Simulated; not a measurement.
**AlGaNH (triplet): inputs that go wrong at a displaced geometry (v2)**

3 inputs are run for AlGaNH (triplet) as typed; the log has to tell whether the result can be used and what must change.

Method: the settings change from run to run; program: unnamed code, Gaussian basis.

28 further runs of the same task are left out: 12 that didn't finish, 16 set aside as unsound or not needed.

**1. The geometry**

The geometry is a PBE0/def2-TZVP stationary point (not a proven minimum) with its atoms shifted at random (size 0.100 Å). No spin-orbit coupling is included. 

4 atoms, charge 0, spin multiplicity 3.

Atoms are counted from 1 here; the program's logs count them from 0.

Bond lengths: Ga1–Al2 2.587 Å, Al2–N3 1.734 Å, N3–H4 0.969 Å. Angles: Ga1–Al2–N3 162.1°, Al2–N3–H4 126.9°.

**2. Input 1**

Input file in.yaml:

```yaml
crystal:
  periodic: [false, false, false]
  atoms:
    - {symbol: Ga, position_ang: [0.064571, -0.080126, 2.960735]}
    - {symbol: Al, position_ang: [-0.100299, 0.082411, 0.383885]}
    - {symbol: N, position_ang: [-0.023682, -0.311725, -1.302523]}
    - {symbol: H, position_ang: [0.059410, 0.309440, -2.042097]}
basis:
  gaussian: {orbitals: STO-3G}
magnetization: {spin_polarized: false, initial_magnetization: 2}
correlation: {method: sc_nevpt2, electrons: all, active_space: {window: {electrons: 4, orbitals: 3}, states: [{multiplicity: 3, weights: [0.5, 1, 1, 1]}]}}
output: {forces: true}
```

Run with:

```sh
$ dft run in.yaml --threads 1 --pin off --events-out ev --progress --plain --max-ram 2393MiB
```

Log:

```text
Functional definition: HF
  name "HF"
  cite "Fock, Z. Phys. 61, 126 (1930) doi:10.1007/BF01340294"
  parent pbe
  exchange = exact_x
  correlation = 0
466 factors; integrals over basis functions are off by at most 3.6e-8 eV
mean field evaluation 1: about -59696.5685 eV, gradient 3.7e1 eV
mean field evaluation 2: about -59696.5921 eV, gradient 3.7e1 eV
mean field evaluation 4: about -59702.1192 eV, gradient 2.8e1 eV
mean field evaluation 8: about -59706.1923 eV, gradient 8.3e0 eV
mean field evaluation 16: about -59707.2349 eV, gradient 7.7e-2 eV
mean field evaluation 32: about -59707.2394 eV, gradient 8.7e-6 eV
mean field evaluation 64: about -59707.1027 eV, gradient 5.5e-1 eV
mean field evaluation 96: about -59707.8297 eV, gradient 4.3e-4 eV
mean field evaluation 128: about -59707.8134 eV, gradient 3.0e-1 eV
mean field evaluation 160: about -59706.4327 eV, gradient 1.0e1 eV
mean field evaluation 192: about -59707.8296 eV, gradient 8.6e-3 eV
mean field evaluation 224: about -59707.8283 eV, gradient 1.2e-1 eV
mean field evaluation 256: about -59707.8280 eV, gradient 3.8e-2 eV
mean field evaluation 288: about -59707.2359 eV, gradient 2.8e-3 eV
mean field evaluation 320: about -59707.2358 eV, gradient 6.6e-3 eV
mean field -59707.82968283 eV, -2194.2222694235 hartree, gradient 2.1e-6 eV, S^2 2.000000; 23 other end points of the search recorded, 0 dependent functions left out
reference -59707.82968283 eV, -2194.2222694235 hartree; 27, 25 occupied and 6, 8 virtual orbitals, 466 factors
Error: 4 states are sought, and the space of determinants holds 3 states of this symmetry and spin
```

Run time: 7 s. Hardware: 1 thread of Arm Neoverse V1, shared host.

**Diagnosis.** The run stopped with an error. It says: «4 states are sought, and the space of determinants holds 3 states of this symmetry and spin». Cure: ask for fewer states or enlarge the space.

**3. Input 2**

Input file in.yaml:

```yaml
crystal:
  periodic: [false, false, false]
  atoms:
    - {symbol: Ga, position_ang: [0.064571, -0.080126, 2.960735]}
    - {symbol: Al, position_ang: [-0.100299, 0.082411, 0.383885]}
    - {symbol: N, position_ang: [-0.023682, -0.311725, -1.302523]}
    - {symbol: H, position_ang: [0.059410, 0.309440, -2.042097]}
basis:
  gaussian: {orbitals: cc-pVDZ}
magnetization: {spin_polarized: false, initial_magnetization: 2}
correlation: {method: fic_mrcisd_q, electrons: outside_noble_gas}
```

Same command.

Log:

```text
Error: this correlation method needs an active space: name one as the reference
```

Run time: 0.03 s. Hardware: 1 thread of Arm Neoverse V1, shared host.

Diagnosis: The run was refused. This method needs an active space and has none. Cure: add an active_space block.

**4. Input 3**

Input file in.yaml:

```yaml
crystal:
  periodic: [false, false, false]
  atoms:
    - {symbol: Ga, position_ang: [0.064571, -0.080126, 2.960735]}
    - {symbol: Al, position_ang: [-0.100299, 0.082411, 0.383885]}
    - {symbol: N, position_ang: [-0.023682, -0.311725, -1.302523]}
    - {symbol: H, position_ang: [0.059410, 0.309440, -2.042097]}
basis:
  gaussian: {orbitals: cc-pVDZ}
magnetization: {spin_polarized: false, initial_magnetization: 2}
correlation: {method: sc_nevpt2, electrons: valence, active_space: {window: {electrons: 4, orbitals: 4}, states: [{multiplicity: 3, irrep: Sigma, weights: [1]}]}}
scf: {lower_state_search: light}
```

The command is unchanged.

Log:

```text
Functional definition: HF
  name "HF"
  cite "Fock, Z. Phys. 61, 126 (1930) doi:10.1007/BF01340294"
  parent pbe
  exchange = exact_x
  correlation = 0
1218 factors; integrals over basis functions are off by at most 1.5e-7 eV
mean field evaluation 1: about -60403.4816 eV, gradient 4.6e1 eV
mean field evaluation 2: about -60403.4845 eV, gradient 4.6e1 eV
mean field evaluation 4: about -60408.8548 eV, gradient 2.0e1 eV
mean field evaluation 8: about -60410.8883 eV, gradient 3.9e-1 eV
mean field evaluation 16: about -60410.9077 eV, gradient 1.8e-6 eV
mean field evaluation 32: about -60410.9458 eV, gradient 4.6e0 eV
mean field evaluation 64: about -60411.6494 eV, gradient 3.5e-2 eV
mean field evaluation 96: about -60409.2085 eV, gradient 1.3e0 eV
mean field evaluation 128: about -60411.6490 eV, gradient 2.6e-3 eV
mean field evaluation 160: about -60411.6509 eV, gradient 3.7e-2 eV
mean field evaluation 192: about -60411.4346 eV, gradient 4.1e-1 eV
mean field evaluation 224: about -60410.9077 eV, gradient 5.0e-3 eV
mean field -60411.65278715 eV, -2220.0872914387 hartree, gradient 1.6e-6 eV, S^2 2.000000; 17 other end points of the search recorded, 0 dependent functions left out
reference -60411.65278715 eV, -2220.0872914387 hartree; 27, 25 occupied and 37, 39 virtual orbitals, 1218 factors
Error: the irrep Sigma is not accepted for these orbitals, which take A, or 1 to 1
```

Run time: 17 s. Hardware: 1 thread of Arm Neoverse V1, shared host.

**Diagnosis.** The run stopped with an error. The symmetry label isn't in the molecule's group. Fix: name an irrep that the log lists.

**5. How the runs ended**

```tsv
input	level	ended	cause	time
1	NEVPT2(4,3)/STO-3G	stopped by an error	4 states are sought, and the space of determinants holds 3 states of this symmetry and spin	7 s
2	'fic_mrcisd_q'/cc-pVDZ	refused	this method needs an active space and has none	0.03 s
3	NEVPT2(4,4)/cc-pVDZ	stopped by an error	the symmetry label isn't in the molecule's group	17 s
```

2 stopped by an error, 1 refused.
